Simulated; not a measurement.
**CH₇InOSi: a spread of methods and bases**

How do the results and run time of CH₇InOSi respond when the settings are drawn wide?

Method: the settings change from run to run; program: unnamed code, Gaussian basis.

## 1. The relaxed structure

The structure was relaxed beforehand with PBE0-D4 in a triple-zeta def2 set. In takes a core potential in def2 sets; no spin-orbit term is included.

11 atoms, charge 0, spin multiplicity 1.

Atoms are counted from 1 here; the program's logs count them from 0.

Bond lengths: C1–In2 2.133 Å, C1–H5 1.091 Å, C1–H6 1.092 Å, C1–H7 1.089 Å, In2–O3 2.006 Å, In2–H8 1.705 Å, O3–Si4 1.619 Å, Si4–H9 1.490 Å, Si4–H10 1.493 Å, Si4–H11 1.497 Å. Angles: In2–C1–H5 108.8°, In2–C1–H6 108.8°, In2–C1–H7 112.1°, H5–C1–H6 108.2°, H5–C1–H7 109.7°, H6–C1–H7 109.2°, C1–In2–O3 110.7°, C1–In2–H8 140.1°, O3–In2–H8 109.2°, In2–O3–Si4 137.4°, O3–Si4–H9 110.7°, O3–Si4–H10 111.7°, O3–Si4–H11 112.0°, H9–Si4–H10 107.9°, H9–Si4–H11 107.6°, H10–Si4–H11 106.8°.

As a file:

```
C    -1.41656    1.32154   -0.59739
In   -1.12139    0.12780    1.14490
O     0.57474   -0.93277    1.00062
Si    1.74801   -1.16213   -0.09079
H    -1.29419    0.69171   -1.47954
H    -0.65003    2.09816   -0.62478
H    -2.40017    1.78865   -0.61256
H    -1.86913   -0.21200    2.63867
H     2.33448   -2.52467    0.04662
H     2.85185   -0.16894    0.06804
H     1.24239   -1.02734   -1.49380
```

## 2. wB97X-V/def2-mTZVP

Options: the search for lower states set to off.

Input file in.yaml:

```yaml
crystal:
  periodic: [false, false, false]
  atoms:
    - {symbol: C, position_ang: [-1.416557, 1.321539, -0.597390]}
    - {symbol: In, position_ang: [-1.121392, 0.127796, 1.144896]}
    - {symbol: O, position_ang: [0.574738, -0.932766, 1.000619]}
    - {symbol: Si, position_ang: [1.748010, -1.162131, -0.090787]}
    - {symbol: H, position_ang: [-1.294187, 0.691707, -1.479536]}
    - {symbol: H, position_ang: [-0.650033, 2.098159, -0.624778]}
    - {symbol: H, position_ang: [-2.400172, 1.788646, -0.612562]}
    - {symbol: H, position_ang: [-1.869131, -0.211996, 2.638672]}
    - {symbol: H, position_ang: [2.334484, -2.524675, 0.046617]}
    - {symbol: H, position_ang: [2.851846, -0.168944, 0.068039]}
    - {symbol: H, position_ang: [1.242394, -1.027335, -1.493799]}
basis:
  gaussian: {orbitals: def2-mTZVP}
hamiltonian: {xc: {name: wB97X-V}}
scf: {lower_state_search: off}
output: {forces: true}
```

Command:

```
$ dft run in.yaml --threads 2 --pin off --events-out ev --progress --plain --max-ram 22528MiB --backend cpu
```

The log of the run:

```text
Functional definition: wB97X-V
  name "wB97X-V"
  cite "Mardirossian & Head-Gordon, Phys. Chem. Chem. Phys. 16, 9904 (2014) doi:10.1039/C3CP54374A"
  cite "Becke, J. Chem. Phys. 107, 8554 (1997) doi:10.1063/1.475007"
  cite "Vydrov & Van Voorhis, J. Chem. Phys. 133, 244103 (2010) doi:10.1063/1.3521275"
  parameter omega = 0.3/bohr
  parameter cx = 0.167
  parameter cx1 = 0.603
  parameter cx2 = 1.194
  parameter css0 = 0.556
  parameter css1 = -0.257
  parameter cos0 = 1.219
  parameter cos1 = -1.850
  parameter b = 6.0
  parameter c = 0.01
  exchange = spin_sum(e_x_unif_sr(omega)*poly(b97_u_x, 1 - cx, cx1, cx2)) + cx*exact_x_sr(omega) + exact_x_lr(omega)
  correlation = spin_sum(e_c_pw_same_spin*poly(b97_u_same, css0, css1))
      + integral(e_c_pw_opposite_spin*poly(b97_u_opposite, cos0, cos1)) + vv10(b, c)
these checks for a lower state are left out or cut short: stability, starts, cluster_reference, orbital_swaps, neighbouring_geometries, increment
1258 factors; integrals over basis functions are off by at most 1.1e-3 eV
394 factors; integrals over basis functions are off by at most 7.9e-6 eV
mean field evaluation 1: about -16240.7444 eV, gradient 6.6e1 eV
mean field evaluation 2: about -16236.0545 eV, gradient 8.5e1 eV
mean field evaluation 4: about -16248.8899 eV, gradient 3.3e0 eV
mean field evaluation 8: about -16248.9812 eV, gradient 1.4e-1 eV
mean field evaluation 16: about -16248.9813 eV, gradient 4.6e-5 eV
mean field -16248.98130059 eV, -597.1390488415 hartree, gradient 9.5e-6 eV, S^2 0.000000; 0 other end points of the search recorded, 0 dependent functions left out
the calculation of the forces begins
reference -16248.98129759 eV, -597.1390487313 hartree; 28, 28 occupied and 94, 94 virtual orbitals, 1258 factors
Total energy: -16248.98129759 eV, -597.1390487313 hartree
Atom 0 at    -1.416557     1.321539    -0.597390 Å, force    -0.006337    -0.085791     0.169176 eV/Å
Atom 1 at    -1.121392     0.127796     1.144896 Å, force    -0.081637     0.020231     0.054044 eV/Å
Atom 2 at     0.574738    -0.932766     1.000619 Å, force    -0.109239    -0.032461     0.207527 eV/Å
Atom 3 at     1.748010    -1.162131    -0.090787 Å, force     0.278487    -0.074626    -0.216158 eV/Å
Atom 4 at    -1.294187     0.691707    -1.479536 Å, force    -0.013031     0.029649    -0.075023 eV/Å
Atom 5 at    -0.650033     2.098159    -0.624778 Å, force     0.000837     0.057509    -0.062517 eV/Å
Atom 6 at    -2.400172     1.788646    -0.612562 Å, force    -0.026277     0.052426    -0.074860 eV/Å
Atom 7 at    -1.869131    -0.211996     2.638672 Å, force    -0.040539     0.022967     0.010290 eV/Å
Atom 8 at     2.334484    -2.524675     0.046617 Å, force    -0.003739     0.030115    -0.014852 eV/Å
Atom 9 at     2.851846    -0.168944     0.068039 Å, force    -0.008440    -0.022484    -0.012160 eV/Å
Atom 10 at     1.242394    -1.027335    -1.493799 Å, force     0.009914     0.002466     0.014532 eV/Å
Dipole moment:    -0.540944     0.382954    -0.024368 e Å
Checks for a lower state left out: stability, starts, cluster_reference, orbital_swaps, neighbouring_geometries, increment
```

Wall time 7.5 s (2 threads of AMD EPYC 7R13, shared host).

Largest force 0.360 eV/Å, dipole 3.19 D.

## 3. wB97M-V/ANO-RCC-VTZP

Set apart from the defaults: a point charge of 0.50 e beside it.

in.yaml, as its differences from that of step 2:

```diff
@@ -15,5 +15,3 @@
 basis:
-  gaussian: {orbitals: def2-mTZVP}
-hamiltonian: {xc: {name: wB97X-V}}
-scf: {lower_state_search: off}
-output: {forces: true}
+  gaussian: {orbitals: ANO-RCC-VTZP, point_charges: [{charge: 0.50, position_ang: [7.301, 0.483, -0.383]}]}
+hamiltonian: {xc: {name: wB97M-V}}
```

The command is unchanged.

The log of the run:

```text
Functional definition: wB97M-V
  name "wB97M-V"
  cite "Mardirossian & Head-Gordon, J. Chem. Phys. 144, 214110 (2016) doi:10.1063/1.4952647"
  cite "Becke, J. Chem. Phys. 107, 8554 (1997) doi:10.1063/1.475007"
  cite "Vydrov & Van Voorhis, J. Chem. Phys. 133, 244103 (2010) doi:10.1063/1.3521275"
  # Of w^i u^j: cxij and so on, Table III.
  parameter omega = 0.3/bohr
  parameter cx = 0.15
  parameter cx01 = 1.007
  parameter cx10 = 0.259
  parameter css00 = 0.443
  parameter css04 = -1.437
  parameter css10 = -4.535
  parameter css20 = -3.390
  parameter css43 = 4.278
  parameter cos00 = 1.000
  parameter cos10 = 1.358
  parameter cos20 = 2.924
  parameter cos21 = -8.812
  parameter cos60 = -1.390
  parameter cos61 = 9.142
  parameter b = 6.0
  parameter c = 0.01
  gx(w, u) = 1 - cx + cx01*u + cx10*w
  gss(w, u) = css00 + css04*u^4 + css10*w + css20*w^2 + css43*w^4*u^3
  gos(w, u) = cos00 + cos10*w + (cos20 + cos21*u)*w^2 + (cos60 + cos61*u)*w^6
  exchange = spin_sum(e_x_unif_sr(omega)*gx(b97_w, b97_u_x)) + cx*exact_x_sr(omega) + exact_x_lr(omega)
  correlation = spin_sum(e_c_pw_mod_same_spin*gss(b97_w, b97_u_same))
      + integral(e_c_pw_mod_opposite_spin*gos(b97_w_opposite, b97_u_opposite)) + vv10(b, c)
1886 factors; their error is unknown
465 factors; integrals over basis functions are off by at most 1.1e-5 eV
mean field evaluation 1: about -171102.7498 eV, gradient 6.8e1 eV
mean field evaluation 2: about -171097.6578 eV, gradient 8.8e1 eV
mean field evaluation 4: about -171111.3495 eV, gradient 3.8e0 eV
mean field evaluation 8: about -171111.3847 eV, gradient 5.8e-2 eV
mean field evaluation 16: about -171111.4814 eV, gradient 6.5e-5 eV
mean field -171111.48137068 eV, -6288.2309568448 hartree, gradient 6.5e-5 eV, S^2 0.000000; 0 other end points of the search recorded, 0 dependent functions left out
reference -171111.48146666 eV, -6288.2309603720 hartree; 42, 42 occupied and 218, 218 virtual orbitals, 1886 factors
Total energy: -171111.48146666 eV, -6288.2309603720 hartree
Relativity: scalar
```

It took 40 s on 2 threads of AMD EPYC 7R13, shared host; peak memory 1.2 GiB.

## 4. B3LYP5/def2-mTZVP

This run has high accuracy.

in.yaml, as its differences from that of step 3:

```diff
@@ -15,3 +15,5 @@
 basis:
-  gaussian: {orbitals: ANO-RCC-VTZP, point_charges: [{charge: 0.50, position_ang: [7.301, 0.483, -0.383]}]}
-hamiltonian: {xc: {name: wB97M-V}}
+  gaussian: {orbitals: def2-mTZVP}
+hamiltonian: {xc: {name: B3LYP5}}
+accuracy: high
+output: {forces: true}
```

Launched as before.

The log of the run:

```text
Functional definition: B3LYP5
  name "B3LYP5"
  cite "Stephens, Devlin, Chabalowski & Frisch, J. Phys. Chem. 98, 11623 (1994) doi:10.1021/j100096a001"
  cite "Becke, Phys. Rev. A 38, 3098 (1988) doi:10.1103/PhysRevA.38.3098"
  cite "Lee, Yang & Parr, Phys. Rev. B 37, 785 (1988) doi:10.1103/PhysRevB.37.785"
  cite "Vosko, Wilk & Nusair, Can. J. Phys. 58, 1200 (1980) doi:10.1139/p80-159"
  parameter a0 = 0.2
  parameter ax = 0.72
  parameter ac = 0.81
  exchange = (1 - a0 - ax)*slater_x + ax*b88_x + a0*exact_x
  correlation = (1 - ac)*vwn5_c + ac*lyp_c
2609 factors; integrals over basis functions are off by at most 4.9e-9 eV
mean field evaluation 1: about -16234.2566 eV, gradient 8.6e1 eV
mean field evaluation 2: about -16166.9331 eV, gradient 1.8e2 eV
mean field evaluation 4: about -16248.0208 eV, gradient 1.6e1 eV
mean field evaluation 8: about -16248.7244 eV, gradient 6.4e-1 eV
mean field evaluation 16: about -16248.7255 eV, gradient 7.0e-5 eV
mean field -16248.72551561 eV, -597.1296489169 hartree, gradient 5.9e-8 eV, S^2 0.000000; 0 other end points of the search recorded, 0 dependent functions left out
the calculation of the forces begins
reference -16248.72556632 eV, -597.1296507807 hartree; 28, 28 occupied and 94, 94 virtual orbitals, 2609 factors
Total energy: -16248.72556632 eV, -597.1296507807 hartree
Atom 0 at    -1.416557     1.321539    -0.597390 Å, force    -0.061411     0.186594    -0.254032 eV/Å
Atom 1 at    -1.121392     0.127796     1.144896 Å, force    -0.300967     0.072379     0.226921 eV/Å
Atom 2 at     0.574738    -0.932766     1.000619 Å, force     0.075610    -0.185304     0.260358 eV/Å
Atom 3 at     1.748010    -1.162131    -0.090787 Å, force     0.396542    -0.110996    -0.310096 eV/Å
Atom 4 at    -1.294187     0.691707    -1.479536 Å, force    -0.022864     0.058790    -0.005206 eV/Å
Atom 5 at    -0.650033     2.098159    -0.624778 Å, force    -0.041882     0.006219    -0.040479 eV/Å
Atom 6 at    -2.400172     1.788646    -0.612562 Å, force     0.028784     0.009963    -0.044508 eV/Å
Atom 7 at    -1.869131    -0.211996     2.638672 Å, force    -0.088247    -0.034661     0.169781 eV/Å
Atom 8 at     2.334484    -2.524675     0.046617 Å, force    -0.005771     0.038089    -0.014718 eV/Å
Atom 9 at     2.851846    -0.168944     0.068039 Å, force    -0.011787    -0.033185    -0.014674 eV/Å
Atom 10 at     1.242394    -1.027335    -1.493799 Å, force     0.031994    -0.007887     0.026653 eV/Å
Dipole moment:    -0.532505     0.383692    -0.035981 e Å
```

It took 14 s on 2 threads of AMD EPYC 7R13, shared host; peak memory 0.62 GiB.

Largest force 0.515 eV/Å, dipole 3.16 D.

## 5. B3LYP5/def2-SVPD

Set apart from the defaults: high accuracy.

in.yaml, as its differences from that of step 4:

```diff
@@ -15,5 +15,4 @@
 basis:
-  gaussian: {orbitals: def2-mTZVP}
+  gaussian: {orbitals: def2-SVPD}
 hamiltonian: {xc: {name: B3LYP5}}
 accuracy: high
-output: {forces: true}
```

Launched as before.

The log of the run:

```text
Functional definition: B3LYP5
  name "B3LYP5"
  cite "Stephens, Devlin, Chabalowski & Frisch, J. Phys. Chem. 98, 11623 (1994) doi:10.1021/j100096a001"
  cite "Becke, Phys. Rev. A 38, 3098 (1988) doi:10.1103/PhysRevA.38.3098"
  cite "Lee, Yang & Parr, Phys. Rev. B 37, 785 (1988) doi:10.1103/PhysRevB.37.785"
  cite "Vosko, Wilk & Nusair, Can. J. Phys. 58, 1200 (1980) doi:10.1139/p80-159"
  parameter a0 = 0.2
  parameter ax = 0.72
  parameter ac = 0.81
  exchange = (1 - a0 - ax)*slater_x + ax*b88_x + a0*exact_x
  correlation = (1 - ac)*vwn5_c + ac*lyp_c
3279 factors; integrals over basis functions are off by at most 3.7e-9 eV
mean field evaluation 1: about -16229.8662 eV, gradient 7.8e1 eV
mean field evaluation 2: about -16165.0277 eV, gradient 1.7e2 eV
mean field evaluation 4: about -16242.0303 eV, gradient 1.4e1 eV
mean field evaluation 8: about -16242.6180 eV, gradient 4.9e-1 eV
mean field evaluation 16: about -16242.6187 eV, gradient 2.2e-5 eV
mean field -16242.61870286 eV, -596.9052276877 hartree, gradient 6.9e-8 eV, S^2 0.000000; 0 other end points of the search recorded, 0 dependent functions left out
reference -16242.61875440 eV, -596.9052295819 hartree; 28, 28 occupied and 127, 127 virtual orbitals, 3279 factors
Total energy: -16242.61875440 eV, -596.9052295819 hartree
```

Wall time 18 s (2 threads of AMD EPYC 7R13, shared host); peak memory 0.87 GiB.

## 6. BCCD(T)/def2-SVP

Set apart from the defaults: charge +1, multiplicity 2, 2 DIIS vectors, the search for lower states set to light.

in.yaml, as its differences from that of step 5:

```diff
@@ -15,4 +15,7 @@
 basis:
-  gaussian: {orbitals: def2-SVPD}
-hamiltonian: {xc: {name: B3LYP5}}
-accuracy: high
+  gaussian: {orbitals: def2-SVP}
+total_charge: 1
+magnetization: {spin_polarized: true, initial_magnetization: 1}
+hamiltonian: {xc: {name: HF}}
+correlation: {method: bccd_t, diis_vectors: 2}
+scf: {lower_state_search: light}
```

Command:

```
$ dft run in.yaml --threads 2 --pin off --events-out ev --progress --plain --max-ram 22528MiB --backend cuda --devices 0, --max-vram 18GiB
```

The log of the run:

```text
Functional definition: HF
  name "HF"
  cite "Fock, Z. Phys. 61, 126 (1930) doi:10.1007/BF01340294"
  parent pbe
  exchange = exact_x
  correlation = 0
1138 factors; integrals over basis functions are off by at most 1.2e-3 eV
mean field evaluation 1: about -16166.3025 eV, gradient 4.4e1 eV
mean field evaluation 2: about -16166.3150 eV, gradient 4.4e1 eV
mean field evaluation 4: about -16175.2344 eV, gradient 7.1e0 eV
mean field evaluation 8: about -16175.7406 eV, gradient 4.3e-1 eV
mean field evaluation 16: about -16175.7575 eV, gradient 5.6e-2 eV
mean field evaluation 32: about -16165.2161 eV, gradient 5.0e1 eV
mean field evaluation 64: about -16175.7583 eV, gradient 1.4e-1 eV
mean field evaluation 96: about -16175.7693 eV, gradient 2.7e-1 eV
mean field evaluation 128: about -16176.2474 eV, gradient 1.6e-1 eV
mean field evaluation 160: about -16176.2801 eV, gradient 9.1e-2 eV
mean field evaluation 192: about -16175.7541 eV, gradient 9.1e-2 eV
mean field evaluation 224: about -16175.7701 eV, gradient 2.7e-1 eV
mean field evaluation 256: about -16175.7445 eV, gradient 4.0e-1 eV
mean field evaluation 288: about -16173.4515 eV, gradient 1.2e1 eV
mean field evaluation 320: about -16175.8914 eV, gradient 2.2e0 eV
mean field evaluation 352: about -16168.8798 eV, gradient 3.8e1 eV
mean field evaluation 384: about -16175.7514 eV, gradient 1.8e-1 eV
mean field evaluation 416: about -16175.7393 eV, gradient 5.0e-1 eV
mean field evaluation 448: about -16171.2910 eV, gradient 6.2e0 eV
mean field evaluation 480: about -16171.3441 eV, gradient 9.4e-1 eV
mean field -16176.28830268 eV, -594.4676304413 hartree, gradient 2.3e-6 eV, S^2 0.772419; 7 other end points of the search recorded, 0 dependent functions left out
11 core orbitals not correlated: weight in the atoms' cores, before any rotation towards them, 1.000 or more for the frozen orbitals, at most 0.000 for the correlated occupied ones
reference -16176.28830268 eV, -594.4676304413 hartree; 17, 16 occupied and 79, 80 virtual orbitals, 1138 factors
second order -12.91027299 eV of doubles, -0.00000000 eV of singles
cycle   1  -14.07262739 eV  change    -1.2e0 eV  update   1.2e-1
cycle   2  -14.64924288 eV  change   -5.8e-1 eV  update   4.7e-2
cycle   3  -14.77103518 eV  change   -1.2e-1 eV  update   4.7e-2
cycle   4  -14.83370845 eV  change   -6.3e-2 eV  update   3.7e-2
cycle   5  -14.94458607 eV  change   -1.1e-1 eV  update   2.9e-2
cycle   6  -14.85821713 eV  change    8.6e-2 eV  update   1.9e-2
cycle   7  -14.86269291 eV  change   -4.5e-3 eV  update   1.3e-2
cycle   8  -14.83601516 eV  change    2.7e-2 eV  update   9.5e-3
cycle   9  -14.82537619 eV  change    1.1e-2 eV  update   7.2e-3
cycle  10  -14.82428785 eV  change    1.1e-3 eV  update   5.9e-3
cycle  11  -14.82949425 eV  change   -5.2e-3 eV  update   4.6e-3
cycle  12  -14.82997421 eV  change   -4.8e-4 eV  update   3.4e-3
cycle  13  -14.82845702 eV  change    1.5e-3 eV  update   2.2e-3
cycle  14  -14.82691249 eV  change    1.5e-3 eV  update   1.5e-3
cycle  15  -14.82785077 eV  change   -9.4e-4 eV  update   9.6e-4
cycle  16  -14.82742876 eV  change    4.2e-4 eV  update   7.6e-4
cycle  17  -14.82735867 eV  change    7.0e-5 eV  update   6.4e-4
cycle  18  -14.82708237 eV  change    2.8e-4 eV  update   5.8e-4
cycle  19  -14.82715607 eV  change   -7.4e-5 eV  update   5.2e-4
cycle  20  -14.82697502 eV  change    1.8e-4 eV  update   4.8e-4
cycle  21  -14.82699332 eV  change   -1.8e-5 eV  update   4.5e-4
cycle  22  -14.82696723 eV  change    2.6e-5 eV  update   4.2e-4
cycle  23  -14.82716926 eV  change   -2.0e-4 eV  update   3.8e-4
cycle  24  -14.82713146 eV  change    3.8e-5 eV  update   3.2e-4
cycle  25  -14.82729102 eV  change   -1.6e-4 eV  update   2.7e-4
cycle  26  -14.82727930 eV  change    1.2e-5 eV  update   2.4e-4
cycle  27  -14.82735652 eV  change   -7.7e-5 eV  update   2.0e-4
cycle  28  -14.82732830 eV  change    2.8e-5 eV  update   1.6e-4
cycle  29  -14.82742532 eV  change   -9.7e-5 eV  update   1.3e-4
cycle  30  -14.82740397 eV  change    2.1e-5 eV  update   1.0e-4
cycle  31  -14.82742463 eV  change   -2.1e-5 eV  update   9.2e-5
cycle  32  -14.82739253 eV  change    3.2e-5 eV  update   8.0e-5
cycle  33  -14.82741503 eV  change   -2.2e-5 eV  update   7.2e-5
cycle  34  -14.82739325 eV  change    2.2e-5 eV  update   6.6e-5
cycle  35  -14.82739005 eV  change    3.2e-6 eV  update   6.3e-5
cycle  36  -14.82736452 eV  change    2.6e-5 eV  update   6.0e-5
cycle  37  -14.82735880 eV  change    5.7e-6 eV  update   5.6e-5
cycle  38  -14.82733350 eV  change    2.5e-5 eV  update   5.1e-5
cycle  39  -14.82732634 eV  change    7.2e-6 eV  update   4.8e-5
cycle  40  -14.82730842 eV  change    1.8e-5 eV  update   4.6e-5
cycle  41  -14.82730523 eV  change    3.2e-6 eV  update   4.4e-5
cycle  42  -14.82729096 eV  change    1.4e-5 eV  update   4.1e-5
cycle  43  -14.82729038 eV  change    5.8e-7 eV  update   3.9e-5
cycle  44  -14.82728369 eV  change    6.7e-6 eV  update   3.8e-5
cycle  45  -14.82728873 eV  change   -5.0e-6 eV  update   3.6e-5
cycle  46  -14.82728204 eV  change    6.7e-6 eV  update   3.3e-5
cycle  47  -14.82730085 eV  change   -1.9e-5 eV  update   2.7e-5
cycle  48  -14.82730289 eV  change   -2.0e-6 eV  update   2.4e-5
cycle  49  -14.82731327 eV  change   -1.0e-5 eV  update   2.2e-5
cycle  50  -14.82731859 eV  change   -5.3e-6 eV  update   1.8e-5
perturbative correction -0.52513092 eV, -0.0192982055 hartree
Total energy: -16191.64075219 eV, -595.0318225546 hartree
```

It took 13 s on 1 × H100 (card shared with other runs) with 2 threads of AMD EPYC 7R13, shared host; peak host memory 0.84 GiB.

⟨S²⟩ 0.772.

## 7. r2SCAN0/def2-TZVPD

Options: a grid of angular degree 23, D3(BJ) dispersion.

in.yaml, as its differences from that of step 6:

```diff
@@ -15,7 +15,3 @@
 basis:
-  gaussian: {orbitals: def2-SVP}
-total_charge: 1
-magnetization: {spin_polarized: true, initial_magnetization: 1}
-hamiltonian: {xc: {name: HF}}
-correlation: {method: bccd_t, diis_vectors: 2}
-scf: {lower_state_search: light}
+  gaussian: {orbitals: def2-TZVPD, final_grid: {core_spheres: 8, valence_spheres: 7, degree: 23}}
+hamiltonian: {xc: {name: r2SCAN0}, dispersion: d3bj}
```

Command:

```
$ dft run in.yaml --threads 2 --pin off --events-out ev --progress --plain --max-ram 22528MiB --backend cpu
```

The log of the run:

```text
Warning: the engine holds no damping parameters fitted to this dispersion correction and functional, so the run takes those fitted to r2scan0 beside the three-body term, which d3bj leaves out (hamiltonian.dispersion, under Limitations)
Functional definition: r2SCAN0
  name "r2SCAN0"
  cite "Bursch, Neugebauer, Ehlert & Grimme, J. Chem. Phys. 156, 134105 (2022) doi:10.1063/5.0086040"
  cite "Furness, Kaplan, Ning, Perdew & Sun, J. Phys. Chem. Lett. 11, 8208 (2020) doi:10.1021/acs.jpclett.0c02405"
  cite "Furness, Kaplan, Ning, Perdew & Sun, J. Phys. Chem. Lett. 11, 9248 (2020) doi:10.1021/acs.jpclett.0c03077"
  parent r2scan
  parameter a = 0.25
  parameter k0 = 0.174
  parameter k1 = 0.065
  parameter a1 = 4.9479
  exchange = (1 - a)*r2scan_x(k0 = k0, k1 = k1, a1 = a1) + a*exact_x
  correlation = r2scan_c
1524 factors; their error is unknown
mean field evaluation 1: about -16239.5417 eV, gradient 7.5e1 eV
mean field evaluation 2: about -16208.7664 eV, gradient 1.4e2 eV
mean field evaluation 4: about -16250.2619 eV, gradient 9.5e0 eV
mean field evaluation 8: about -16250.5052 eV, gradient 3.2e-1 eV
mean field evaluation 16: about -16250.5053 eV, gradient 3.6e-5 eV
mean field -16250.50534593 eV, -597.1950564747 hartree, gradient 3.6e-5 eV, S^2 0.000000; 0 other end points of the search recorded, 0 dependent functions left out
reference -16250.50536101 eV, -597.1950570288 hartree; 28, 28 occupied and 211, 211 virtual orbitals, 1524 factors
Total energy: -16250.57884574 eV, -597.1977575431 hartree
```

It took 7 s on 2 threads of AMD EPYC 7R13, shared host; peak memory 0.55 GiB.

(Part 1 of 2 ends here.)
